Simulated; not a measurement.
# WCl+ (nonet): correlated methods under varied settings

What do other methods and options give for WCl+ (nonet) at this geometry, and how long do they take?

The runs use an electronic-structure code, Gaussian basis; the settings change from run to run.

13 further runs of the same task are left out: 2 for a known fault of the program, 6 that didn't finish, 5 set aside as unsound or not needed. Runs told in other sessions of the task aren't counted.

### Step 1. The geometry

The geometry is a PBE0/def2-TZVP stationary point (not a proven minimum) of the parent state, kept for this charge and spin. No spin-orbit coupling is included. Elements past krypton take def2 core potentials.

2 atoms, charge 1, spin multiplicity 9.

Atoms are counted from 1 here; the program's logs count them from 0.

Bond lengths: W1–Cl2 2.513 Å.

### Step 2. HF (ROHF)/def2-SVP

Input file in.yaml:

```yaml
crystal:
  periodic: [false, false, false]
  atoms:
    - {symbol: W, position_ang: [0.000000, 0.000000, 0.000000]}
    - {symbol: Cl, position_ang: [0.000000, 0.000000, 2.513200]}
basis:
  gaussian: {orbitals: def2-SVP}
total_charge: 1
magnetization: {spin_polarized: false, initial_magnetization: 8}
hamiltonian: {xc: hf}
output: {forces: true, orbitals: {seedname: orbitals}}
```

On the command line:

```
> dft run in.yaml --threads 1 --pin off --events-out ev --progress --plain --max-ram 2393MiB
```

The program printed:

```text
Functional definition: HF
  name "HF"
  cite "Fock, Z. Phys. 61, 126 (1930) doi:10.1007/BF01340294"
  parent pbe
  exchange = exact_x
  correlation = 0
475 factors; integrals over basis functions are off by at most 1.0e-3 eV
mean field evaluation 1: about -14288.0364 eV, gradient 2.3e1 eV
mean field evaluation 2: about -14288.0520 eV, gradient 2.3e1 eV
mean field evaluation 4: about -14290.2668 eV, gradient 4.1e0 eV
mean field evaluation 8: about -14290.3291 eV, gradient 6.1e-4 eV
mean field evaluation 16: about -14289.7290 eV, gradient 6.9e0 eV
mean field evaluation 32: about -14289.7288 eV, gradient 6.9e0 eV
mean field -14290.32909053 eV, -525.1599077439 hartree, gradient 1.3e-5 eV, S^2 20.000000; 3 other end points of the search recorded, 0 dependent functions left out
the calculation of the forces begins
reference -14290.32909053 eV, -525.1599077439 hartree; 19, 11 occupied and 31, 39 virtual orbitals, 475 factors
Total energy: -14290.32909053 eV, -525.1599077439 hartree
Atom 0 at     0.000000     0.000000     0.000000 Å, force    -0.000000    -0.000000    -5.070944 eV/Å
Atom 1 at     0.000000     0.000000     2.513200 Å, force     0.000000     0.000000     5.070944 eV/Å
Dipole moment:    -0.000000    -0.000000     1.870052 e Å
```

It took 0.93 s on 1 thread of Intel Xeon at 2.80GHz, shared host.

### Step 3. CASSCF(12,10)/def2-SVP

in.yaml: that of step 2 with these lines changed.

```diff
@@ -9,3 +9,2 @@
 magnetization: {spin_polarized: false, initial_magnetization: 8}
-hamiltonian: {xc: hf}
-output: {forces: true, orbitals: {seedname: orbitals}}
+correlation: {active_space: {window: {electrons: 12, orbitals: 10}, states: [{multiplicity: 9, weights: [0.5, 1, 1]}], root: 0}}
```

Same command.

The program printed:

```text
Functional definition: HF
  name "HF"
  cite "Fock, Z. Phys. 61, 126 (1930) doi:10.1007/BF01340294"
  parent pbe
  exchange = exact_x
  correlation = 0
858 factors; integrals over basis functions are off by at most 1.9e-7 eV
mean field evaluation 1: about -14288.0367 eV, gradient 2.3e1 eV
mean field evaluation 2: about -14288.0522 eV, gradient 2.3e1 eV
mean field evaluation 4: about -14290.2669 eV, gradient 4.1e0 eV
mean field evaluation 8: about -14290.3292 eV, gradient 6.1e-4 eV
mean field evaluation 16: about -14289.9372 eV, gradient 6.3e-4 eV
mean field evaluation 32: about -14290.1110 eV, gradient 2.2e0 eV
mean field -14290.32923923 eV, -525.1599132088 hartree, gradient 3.6e-6 eV, S^2 20.000000; 7 other end points of the search recorded, 0 dependent functions left out
reference -14290.32923923 eV, -525.1599132088 hartree; 19, 11 occupied and 31, 39 virtual orbitals, 858 factors
state -14290.29290797 eV, -525.1585780594 hartree
state -14289.92231807 eV, -525.1449591318 hartree
state -14289.92231807 eV, -525.1449591318 hartree
Total energy: -14290.29290797 eV, -525.1585780594 hartree
```

Wall time 4 s (1 thread of Intel Xeon at 2.80GHz, shared host).

From the report: 45 determinants; active occupations (of the averaged states) 2.00, 1.40, 1.40, 1.20, 1.00, 1.00, 1.00, 1.00, 1.00, 1.00.

### Step 4. BCCD/def2-SVP

in.yaml: that of step 3 with these lines changed.

```diff
@@ -9,2 +9,3 @@
 magnetization: {spin_polarized: false, initial_magnetization: 8}
-correlation: {active_space: {window: {electrons: 12, orbitals: 10}, states: [{multiplicity: 9, weights: [0.5, 1, 1]}], root: 0}}
+hamiltonian: {xc: {name: r2SCAN}}
+correlation: {method: bccd, electrons: outside_noble_gas}
```

The command is unchanged.

The program printed (excerpt; [...] marks lines left out):

```text
Functional definition: r2SCAN
  name "r2SCAN"
  cite "Furness, Kaplan, Ning, Perdew & Sun, J. Phys. Chem. Lett. 11, 8208 (2020) doi:10.1021/acs.jpclett.0c02405"
  cite "Furness, Kaplan, Ning, Perdew & Sun, J. Phys. Chem. Lett. 11, 9248 (2020) doi:10.1021/acs.jpclett.0c03077"
  parent r2scan
[...]
475 factors; integrals over basis functions are off by at most 1.0e-3 eV
[...]
mean field -14324.23624137 eV, -526.4059725543 hartree, gradient 9.8e-7 eV, S^2 20.000000; 8 other end points of the search recorded, 0 dependent functions left out
[...]
9 core orbitals not correlated: weight in the atoms' cores, before any rotation towards them, 0.998 or more for the frozen orbitals, at most 0.001 for the correlated occupied ones
reference -14290.09505716 eV, -525.1513071761 hartree; 10, 2 occupied and 31, 39 virtual orbitals, 475 factors
second order -4.26139027 eV of doubles, -0.19113577 eV of singles
cycle   1  -4.96545884 eV  change   -5.1e-1 eV  update   4.4e-2
[...]
cycle   9  -5.08645129 eV  change   -3.0e-6 eV  update   6.2e-6
Total energy: -14295.18150845 eV, -525.3382308134 hartree
```

It took 13 s on 1 thread of Intel Xeon at 2.80GHz, shared host.

From the report: correlation -5.0865 eV; largest double amplitude 0.05.

### Step 5. All runs side by side

```tsv
level	correlated	functions	energy (eV)	time
HF (ROHF)/def2-SVP		50	-14290.3291	0.93 s
CASSCF(12,10)/def2-SVP (lowest root of an average)		50	-14290.2929	4 s
BCCD/def2-SVP (on r2SCAN orbitals)	outside noble gas	50	-14295.1815	13 s
```

### Step 6. Outcome

```
quantity                                     value
    runs                                         3
quickest                HF (ROHF)/def2-SVP, 0.93 s
 slowest  BCCD/def2-SVP (on r2SCAN orbitals), 13 s
```

**Reading.** Total energies in different bases, with other cores or another treatment of relativity can't be set against each other. BCCD/def2-SVP (on r2SCAN orbitals) took 14 times as long as HF (ROHF)/def2-SVP; the jobs differ in more than the method.
